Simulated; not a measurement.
# H₂ on a Cu(111) slab cut from the Fm-3m phase: bond length against height over the surface, part 3 of 4

Aim: map the energy of H₂ on a Cu(111) slab cut from the Fm-3m phase (12 atoms of substrate and one adsorbate in a 2 × 2 cell) over two coordinates, and find its wells, ridges and stiffness.

DFT PBE, scalar-relativistic, plane waves, PAW. Earlier steps stand in the parts before.

### Step 9. The run at (1.181 Å, 2.05 Å)

Contents of input.yaml:

```yaml
crystal:
  lattice:
    - [5.1332392708, 0.0, 0.0]
    - [-2.5666196354, 4.4455156122, 0.0]
    - [0.0, 0.0, 22.123628185]
  atoms:
    - { symbol: Cu, position: [0.3333333333, 0.1666666667, 0.1808021707] }
    - { symbol: Cu, position: [0.3333333333, 0.6666666667, 0.1808021707] }
    - { symbol: Cu, position: [0.8333333333, 0.1666666667, 0.1808021707] }
    - { symbol: Cu, position: [0.8333333333, 0.6666666667, 0.1808021707] }
    - { symbol: Cu, position: [0.1666666667, 0.3333333333, 0.2739941019] }
    - { symbol: Cu, position: [0.1666666667, 0.8333333333, 0.2739941019] }
    - { symbol: Cu, position: [0.6666666667, 0.3333333333, 0.2739941019] }
    - { symbol: Cu, position: [0.6666666667, 0.8333333333, 0.2739941019] }
    - { symbol: Cu, position: [0.0, 0.0, 0.3671924025] }
    - { symbol: Cu, position: [0.0, 0.5, 0.3671924025] }
    - { symbol: Cu, position: [0.5, 0.0, 0.3671924025] }
    - { symbol: Cu, position: [0.5, 0.5, 0.3671924025] }
    - { symbol: H, position: [0.2182987579, 0.1666666667, 0.459853515] }
    - { symbol: H, position: [0.4483679087, 0.1666666667, 0.459853515] }
basis:
  ecutwfc: 420
kpoints:
  mp_grid: { grid: [6, 6, 1] }
hamiltonian:
  xc: pbe
scf:
  occupations: { method: gaussian, width: 0.1 }
output:
  forces: true
  eigenvalues: true
efield:
  axis: 3
  dipole_correction: true
  ramp_width: 0.04
```

Started as:

```sh
> dft run input.yaml --threads 4 --pin off --max-ram 12288MiB --backend cpu --events-out ev --progress --plain --runs-dir out
```

What it wrote:

```text
Warning: RAYON_NUM_THREADS=4 ignored (pool sized by the plan → 4); use --threads N
Engine: dft, x86_64-unknown-linux-gnu
Pseudopotentials: kind: paw
Pseudopotential: Cu, paw, valence charge 19, recommended cutoff 420 eV (normal), Cu.paw
Pseudopotential: H, paw, valence charge 1, recommended cutoff 420 eV (normal), H.paw
Functional definition: PBE
  parameter kappa = 0.804
  parameter beta = 0.06672455060314922
  exchange = pbe_x(kappa = kappa, mu = beta*pi^2/3)
  correlation = pbe_c(beta = beta)
Crystal: 14 atoms, lattice volume = 504.859 Å³
Basis set: ecut = 420 eV, 9907 PW (Γ), exchange–correlation on 72×72×300 points (8 copies of the dense FFT grid, shifted against one another)
Bands: 138, of which v1, the nominal top of the filled ones, is band 115 counted from 1 (114 counted from 0)
Symmetry: 2 space group operations
Space group: Cm (ITA 8), of the structure as read, at distance tolerance 8.0e-5 Å
k-points: 13 of 36 (time reversal used)
Non-local potential: Cu, projectors of the file, l = 0: 3, l = 1: 2, l = 2: 3, l = 3: 1
Non-local potential: H, projectors of the file, l = 0: 2, l = 1: 1
PAW form: soft (Blöchl's): semilocal exchange-correlation on the pseudo side does not see the compensation charge
PAW one-centre angular grid: Cu, 590 points (default); XC on 64 Gauss nodes
PAW one-centre angular grid: H, 110 points (default); XC on 64 Gauss nodes
Initial density: superposition of atomic densities (neutral atoms: chi_scale 0, normalization atom), corrected by the library's trained network
Initial wavefunctions: pseudopotential atomic-orbital guess
Functional: x = pbe(κ = 0.804, μ = 0.2195149727645171), c = pbe(β = 0.06672455060314922)
SCF iter   1: F=—  HF=-79528.510395 eV  |F-HF|=—  |Δ(HF+E_count)|=         —  Δρ=2.31e-3  dr2=7.60e-2  ethr=1.77e-3  p=0.058 e·Å  D=2.09e-2 V/Å  ΔV_dip=-0.46 eV  dr2_dipole=1.13e-2  V_vac-E_F(+/−)=4.46/4.92 eV  ⟨swp⟩=7.5  Hψ=7492  notcnv=0  defer=83
efield: sawtooth ramp at fractional position 0.8003 (placed from the atoms, in the widest stretch of the axis that holds none; the zero of the levels goes with the place), width 0.0400; the density the first Hamiltonian is built on has a dipole p = 0.058 e·Å; the dipole correction subtracts the counter field D = 2.09e-2 V/Å, which shifts the + side's vacuum level by -0.46 eV against the − side's; the planar-averaged density in the ramp window peaks in size at 4.0e-5 e/Å³
preconditioner: auto → LDOS  [metal: Δε(μ)=0.003 eV  Ē_g=7.603 eV  σ=0.100 eV  W_gap=0.02  n_scr=94 (ndim 8)  ℏωp=19.1 eV  f_vac=0.645  D(μ)=12.88/eV (n_scr^D=80)  β→1.0]
SCF iter   2: F=—  HF=-79528.534657 eV  |F-HF|=—  |Δ(HF+E_count)|=   2.43e-2  Δρ=4.28e-3  dr2=6.65e-2  ethr=3.30e-5  p=0.044 e·Å  D=1.57e-2 V/Å  ΔV_dip=-0.35 eV  dr2_dipole=1.60e-4  V_vac-E_F(+/−)=4.55/4.90 eV  ⟨swp⟩=2.1  Hψ=3631  notcnv=0  defer=189
SCF iter   3: F=—  HF=-79528.526419 eV  |F-HF|=—  |Δ(HF+E_count)|=   8.24e-3  Δρ=1.23e-3  dr2=8.45e-3  ethr=2.89e-5  p=0.046 e·Å  D=1.65e-2 V/Å  ΔV_dip=-0.36 eV  dr2_dipole=5.97e-4  V_vac-E_F(+/−)=4.53/4.89 eV  ⟨swp⟩=2.0  Hψ=2486  notcnv=0  defer=189
SCF iter   4: F=—  HF=-79528.525722 eV  |F-HF|=—  |Δ(HF+E_count)|=   6.97e-4  Δρ=8.14e-4  dr2=6.09e-3  ethr=3.68e-6  p=0.046 e·Å  D=1.65e-2 V/Å  ΔV_dip=-0.36 eV  dr2_dipole=6.75e-4  V_vac-E_F(+/−)=4.52/4.89 eV  ⟨swp⟩=2.1  Hψ=2478  notcnv=0  defer=189
SCF iter   5: F=—  HF=-79528.525603 eV  |F-HF|=—  |Δ(HF+E_count)|=   1.18e-4  Δρ=4.63e-4  dr2=2.06e-3  ethr=2.65e-6  p=0.047 e·Å  D=1.67e-2 V/Å  ΔV_dip=-0.37 eV  dr2_dipole=3.42e-4  V_vac-E_F(+/−)=4.52/4.89 eV  ⟨swp⟩=2.0  Hψ=2037  notcnv=0  defer=189
SCF iter   6: F=—  HF=-79528.525568 eV  |F-HF|=—  |Δ(HF+E_count)|=   3.57e-5  Δρ=3.89e-4  dr2=1.26e-3  ethr=8.94e-7  p=0.047 e·Å  D=1.67e-2 V/Å  ΔV_dip=-0.37 eV  dr2_dipole=1.85e-4  V_vac-E_F(+/−)=4.53/4.89 eV  ⟨swp⟩=2.4  Hψ=2264  notcnv=0  defer=189
SCF iter   7: F=—  HF=-79528.525561 eV  |F-HF|=—  |Δ(HF+E_count)|=   6.93e-6  Δρ=1.91e-4  dr2=3.49e-4  ethr=5.50e-7  p=0.047 e·Å  D=1.70e-2 V/Å  ΔV_dip=-0.38 eV  dr2_dipole=6.45e-5  V_vac-E_F(+/−)=4.53/4.90 eV  ⟨swp⟩=1.2  Hψ=1656  notcnv=0  defer=189
SCF iter   8: F=—  HF=-79528.525566 eV  |F-HF|=—  |Δ(HF+E_count)|=   5.05e-6  Δρ=1.47e-4  dr2=1.26e-4  ethr=1.52e-7  p=0.047 e·Å  D=1.70e-2 V/Å  ΔV_dip=-0.38 eV  dr2_dipole=1.73e-5  V_vac-E_F(+/−)=4.53/4.90 eV  ⟨swp⟩=2.2  Hψ=2376  notcnv=0  defer=189
SCF iter   9: F=—  HF=-79528.525559 eV  |F-HF|=—  |Δ(HF+E_count)|=   6.98e-6  Δρ=4.24e-5  dr2=2.31e-5  ethr=5.48e-8  p=0.048 e·Å  D=1.70e-2 V/Å  ΔV_dip=-0.38 eV  dr2_dipole=5.19e-6  V_vac-E_F(+/−)=4.53/4.90 eV  ⟨swp⟩=2.1  Hψ=2058  notcnv=0  defer=189
SCF iter  10: F=—  HF=-79528.525369 eV  |F-HF|=—  |Δ(HF+E_count)|=   1.89e-4  Δρ=2.62e-5  dr2=6.03e-6  ethr=1.01e-8  p=0.047 e·Å  D=1.70e-2 V/Å  ΔV_dip=-0.38 eV  dr2_dipole=9.95e-7  V_vac-E_F(+/−)=4.53/4.90 eV  ⟨swp⟩=2.0  Hψ=2471  notcnv=0  defer=189
SCF iter  11: F=—  HF=-79528.525371 eV  |F-HF|=—  |Δ(HF+E_count)|=   1.60e-6  Δρ=1.53e-5  dr2=1.16e-6  ethr=2.62e-9  p=0.047 e·Å  D=1.70e-2 V/Å  ΔV_dip=-0.38 eV  dr2_dipole=6.41e-8  V_vac-E_F(+/−)=4.53/4.90 eV  ⟨swp⟩=2.1  Hψ=2399  notcnv=0  defer=189
SCF iter  12: F=—  HF=-79528.525372 eV  |F-HF|=—  |Δ(HF+E_count)|=   5.85e-7  Δρ=7.51e-6  dr2=3.05e-7  ethr=5.04e-10  p=0.047 e·Å  D=1.70e-2 V/Å  ΔV_dip=-0.38 eV  dr2_dipole=2.23e-9  V_vac-E_F(+/−)=4.53/4.90 eV  ⟨swp⟩=2.0  Hψ=2332  notcnv=0  defer=189
SCF iter  13: F=—  HF=-79528.525372 eV  |F-HF|=—  |Δ(HF+E_count)|=   5.23e-7  Δρ=4.46e-6  dr2=1.58e-7  ethr=4.35e-11  p=0.047 e·Å  D=1.70e-2 V/Å  ΔV_dip=-0.38 eV  dr2_dipole=1.24e-8  V_vac-E_F(+/−)=4.53/4.90 eV  ⟨swp⟩=16.1  Hψ=9260  notcnv=0
SCF iter  14: F=-79528.525372 eV  HF=-79528.525372 eV  |F-HF|=4.83e-8  |Δ(HF+E_count)|=   2.40e-7  Δρ=1.63e-6  dr2=2.83e-8  ethr=4.35e-11  p=0.047 e·Å  D=1.70e-2 V/Å  ΔV_dip=-0.38 eV  dr2_dipole=1.62e-9  V_vac-E_F(+/−)=4.53/4.90 eV  ⟨swp⟩=7.8  Hψ=5893  notcnv=0
SCF 1 converged in 14 iterations: F = -79528.525372 eV  dr2 = 2.83e-8
SCF converged after 14 iterations
Free energy (F): -79528.525372 eV
Harris-Foulkes:  -79528.525372 eV  (|F-HF|=4.83e-8)
Internal energy: -79528.460263 eV  (E = F + TS)
E sigma→0 (E₀):  -79528.492818 eV
Entropy (-TS):   -0.065110 eV (-4.651 meV/atom)
Fermi energy:    1.459931 eV
Dipole field:    D = 0.016938 V/Å  (p = 0.047257 e·Å, saw-weighted, corrected)
Work function:   Φ+ = 4.5258 eV   Φ− = 4.9006 eV
Levels:          The Fermi level and band energies are counted from a zero that moves with the ramp; work functions are not
--- Per-component energies (eV) ---
  E_band       = -7753.353546
  E_kinetic    = 3615.556371
  E_local      = -458430.592375  (includes V_loc(G=0)·N_el)
  E_nonlocal   = 4697.566669
  E_hartree    = 224604.336720
  E_xc         = -1081.228780
  E_vxc        = -1394.404169  (∫ρ·V_xc dr)
  E_paw        = -19971.909435  (= ΣΔE_a)
  E_vpaw       = -5453.983211  (= ΣTr[D̂ρ^β])
  E_aug_tail   = 0.001590  (compensation charges beyond the density's cutoff)
  E_efield     = 0.000400  (sawtooth field / dipole correction)
  E_vefield    = 3.854685  (∫n·V_field dr)
  E_ewald      = 167037.808577
  E_smearing   = -0.065110  (= −TS)
  E_closure    = -0.000000  (closes the sum)
  Σ components = -79528.525372   (vs F -79528.525372, Δ=0.00e0)
--- Forces (eV/Å), atoms counted from 1 ---
  atom   1  Cu     0.00000000    -0.00258283    -0.05970780
  atom   2  Cu    -0.00659260    -0.00224699    -0.02199992
  atom   3  Cu     0.00000000     0.00020137     0.00648963
  atom   4  Cu     0.00659260    -0.00224699    -0.02199992
  atom   5  Cu     0.06417302    -0.01383744    -0.01047533
  atom   6  Cu     0.00000000     0.04832673     0.00350581
  atom   7  Cu    -0.06417302    -0.01383744    -0.01047533
  atom   8  Cu     0.00000000    -0.01633832     0.04123278
  atom   9  Cu    -0.05868826     0.04111245     0.21686221
  atom  10  Cu     0.00000000    -0.07167055    -0.01706125
  atom  11  Cu     0.05868826     0.04111245     0.21686221
  atom  12  Cu     0.00000000    -0.00339455     0.10446862
  atom  13  H      3.25019533    -0.00229899    -0.22382435
  atom  14  H     -3.25019533    -0.00229899    -0.22382435
  max |Σ_I F_I| component: 5.30e-5 eV/Å
--- Band table (eV; the first three rows and the last of 13) ---
  k-point 0: bands = ["-111.0836", "-111.0549", "-111.0503", "-111.0420", "-110.8857", "-110.8811", "-110.8520", "-110.7763", "-110.7594", "-110.7498", "-110.7462", "-110.7386", "-68.4864", "-68.4848", "-68.4736", "-68.4603", "-68.4323", "-68.4271", "-68.4246", "-68.4189", "-68.4080", "-68.4079", "-68.3969", "-68.3947", "-68.2947", "-68.2861", "-68.2834", "-68.2500", "-68.2499", "-68.2431", "-68.2294", "-68.2136", "-68.2010", "-68.1900", "-68.1830", "-68.1825", "-68.1652", "-68.1597", "-68.1316", "-68.1278", "-68.1250", "-68.1124", "-68.1095", "-68.1055", "-68.0974", "-68.0866", "-68.0831", "-68.0661", "-7.1842", "-5.4077", "-4.1175", "-3.4061", "-3.2277", "-3.2254", "-3.1912", "-3.0142", "-3.0068", "-3.0041", "-2.6208", "-2.6188", "-2.6052", "-2.5433", "-2.5386", "-2.5367", "-1.9104", "-1.9067", "-1.8880", "-1.5080", "-1.5074", "-1.4949", "-1.4434", "-1.4433", "-1.4418", "-1.3087", "-1.2700", "-1.2559", "-1.2558", "-1.2479", "-1.2453", "-1.0882", "-1.0878", "-1.0714", "-1.0466", "-0.9923", "-0.5951", "-0.5905", "-0.5892", "-0.5763", "-0.5720", "-0.5483", "-0.5434", "-0.5420", "-0.3129", "-0.3126", "-0.1434", "-0.1396", "-0.1379", "-0.1285", "-0.1042", "-0.0655", "-0.0637", "-0.0577", "-0.0572", "-0.0481", "-0.0412", "0.1096", "0.1353", "0.1397", "0.2119", "0.2136", "0.2161", "0.4443", "1.4210", "1.4831", "1.4934", "2.1560", "2.5358", "2.6084", "2.7528", "3.0005", "3.0411", "3.1164", "3.9429", "5.4045", "5.8586", "6.0212", "6.0539", "6.0725", "6.5675", "6.7814", "7.2410", "7.3856", "7.6934", "7.8171", "7.9029", "8.3389", "8.8712", "10.0508"]
  k-point 1: bands = ["-111.0835", "-111.0549", "-111.0503", "-111.0421", "-110.8856", "-110.8811", "-110.8521", "-110.7764", "-110.7591", "-110.7500", "-110.7462", "-110.7388", "-68.4840", "-68.4807", "-68.4701", "-68.4597", "-68.4326", "-68.4277", "-68.4242", "-68.4216", "-68.4090", "-68.4080", "-68.4020", "-68.3959", "-68.2932", "-68.2824", "-68.2805", "-68.2508", "-68.2496", "-68.2432", "-68.2309", "-68.2164", "-68.2015", "-68.1857", "-68.1802", "-68.1788", "-68.1675", "-68.1603", "-68.1347", "-68.1304", "-68.1239", "-68.1146", "-68.1124", "-68.1068", "-68.0972", "-68.0867", "-68.0831", "-68.0662", "-6.9665", "-5.2304", "-4.0322", "-3.4408", "-3.2912", "-3.1767", "-3.1588", "-3.0039", "-2.9417", "-2.9316", "-2.6189", "-2.5750", "-2.5700", "-2.4307", "-2.4272", "-2.4145", "-1.9010", "-1.8987", "-1.8731", "-1.5599", "-1.4801", "-1.4748", "-1.4622", "-1.4525", "-1.4177", "-1.3817", "-1.3704", "-1.3605", "-1.2360", "-1.1998", "-1.1963", "-1.1266", "-1.1132", "-1.0904", "-1.0559", "-1.0149", "-0.7130", "-0.6991", "-0.6628", "-0.6203", "-0.6125", "-0.6013", "-0.5593", "-0.5576", "-0.4363", "-0.3143", "-0.2876", "-0.2724", "-0.2105", "-0.1983", "-0.1970", "-0.1897", "-0.1690", "-0.1394", "-0.1056", "-0.0871", "-0.0553", "-0.0503", "-0.0221", "0.0462", "0.0777", "0.0816", "0.1287", "0.3989", "0.7590", "1.4240", "1.4577", "1.4846", "2.3714", "2.3798", "2.7489", "3.4994", "3.8132", "3.8986", "4.3585", "5.6113", "6.2137", "6.2375", "6.3175", "6.3996", "6.7471", "6.9788", "7.4213", "7.4615", "7.9655", "8.0585", "8.3834", "8.6100", "9.2924", "9.8761"]
  k-point 2: bands = ["-111.0833", "-111.0547", "-111.0503", "-111.0425", "-110.8854", "-110.8811", "-110.8522", "-110.7764", "-110.7585", "-110.7503", "-110.7462", "-110.7391", "-68.4787", "-68.4715", "-68.4616", "-68.4562", "-68.4348", "-68.4299", "-68.4268", "-68.4237", "-68.4154", "-68.4099", "-68.4082", "-68.3985", "-68.2901", "-68.2736", "-68.2729", "-68.2542", "-68.2483", "-68.2438", "-68.2334", "-68.2243", "-68.2021", "-68.1758", "-68.1731", "-68.1724", "-68.1676", "-68.1615", "-68.1424", "-68.1373", "-68.1280", "-68.1205", "-68.1124", "-68.1104", "-68.0968", "-68.0870", "-68.0831", "-68.0663", "-6.3332", "-4.7980", "-4.2171", "-3.8044", "-3.1017", "-3.0508", "-3.0458", "-2.9446", "-2.7631", "-2.7542", "-2.5424", "-2.4352", "-2.4301", "-2.2198", "-2.1777", "-2.1715", "-1.8819", "-1.8773", "-1.8542", "-1.7879", "-1.6697", "-1.6513", "-1.6393", "-1.4792", "-1.4512", "-1.3579", "-1.3405", "-1.2646", "-1.2229", "-1.2080", "-1.1941", "-1.1872", "-1.1672", "-1.1326", "-1.0812", "-0.9681", "-0.9441", "-0.9363", "-0.8155", "-0.8070", "-0.8066", "-0.7824", "-0.7222", "-0.6894", "-0.6463", "-0.6234", "-0.6073", "-0.5989", "-0.4409", "-0.4128", "-0.3779", "-0.3516", "-0.3190", "-0.2914", "-0.2880", "-0.2229", "-0.1858", "-0.1464", "-0.1254", "-0.0636", "-0.0495", "-0.0103", "0.0279", "0.0330", "0.3334", "1.2932", "1.4378", "1.4918", "2.3246", "2.5982", "2.8264", "3.5519", "3.7927", "4.8409", "5.5022", "5.7760", "6.4352", "6.8431", "6.8676", "6.8852", "7.3647", "7.9023", "8.2422", "8.3058", "8.5790", "8.7009", "8.8705", "9.3490", "9.4317", "9.7231"]
  k-point 12: bands = ["-111.0832", "-111.0528", "-111.0524", "-111.0423", "-110.8834", "-110.8832", "-110.8521", "-110.7764", "-110.7583", "-110.7486", "-110.7481", "-110.7390", "-68.4744", "-68.4659", "-68.4583", "-68.4530", "-68.4397", "-68.4323", "-68.4294", "-68.4213", "-68.4168", "-68.4111", "-68.4079", "-68.4049", "-68.2773", "-68.2740", "-68.2668", "-68.2637", "-68.2500", "-68.2472", "-68.2407", "-68.2180", "-68.2017", "-68.1759", "-68.1704", "-68.1671", "-68.1651", "-68.1577", "-68.1471", "-68.1381", "-68.1306", "-68.1239", "-68.1168", "-68.1123", "-68.0968", "-68.0853", "-68.0849", "-68.0663", "-5.7304", "-4.7131", "-4.3926", "-3.7504", "-3.6005", "-3.1323", "-2.8358", "-2.6729", "-2.5988", "-2.5178", "-2.4439", "-2.3211", "-2.3127", "-2.1584", "-2.0820", "-2.0412", "-1.9445", "-1.9249", "-1.9098", "-1.8600", "-1.7741", "-1.6931", "-1.6573", "-1.5396", "-1.5043", "-1.4106", "-1.3630", "-1.3299", "-1.3136", "-1.2927", "-1.2665", "-1.2522", "-1.2062", "-1.1925", "-1.1331", "-1.0872", "-1.0585", "-1.0219", "-1.0115", "-0.9875", "-0.9497", "-0.8803", "-0.7478", "-0.7010", "-0.6874", "-0.6401", "-0.6020", "-0.5870", "-0.5520", "-0.5042", "-0.4786", "-0.4133", "-0.3787", "-0.3357", "-0.2612", "-0.2469", "-0.1723", "-0.1466", "-0.1287", "-0.0969", "-0.0668", "-0.0482", "-0.0404", "-0.0265", "0.2600", "0.4484", "1.0776", "1.5367", "2.4658", "3.0815", "3.2070", "3.9433", "4.3855", "5.0566", "5.4342", "5.8143", "6.8557", "6.9627", "7.4199", "7.4898", "7.5931", "8.0203", "8.2592", "8.3938", "8.6538", "8.9474", "9.1962", "9.3263", "9.4338", "9.6757"]
```

It took 14 s on 4 threads of INTEL XEON PLATINUM 8581C at 2.30GHz (Emerald Rapids), shared host; peak memory 1.8 GiB.

Read from this run: work function 4.53 eV (top face), 4.90 eV (bottom face); dipole along +c 0.047 e·Å per cell.

(Continued in part 4 of 4.)
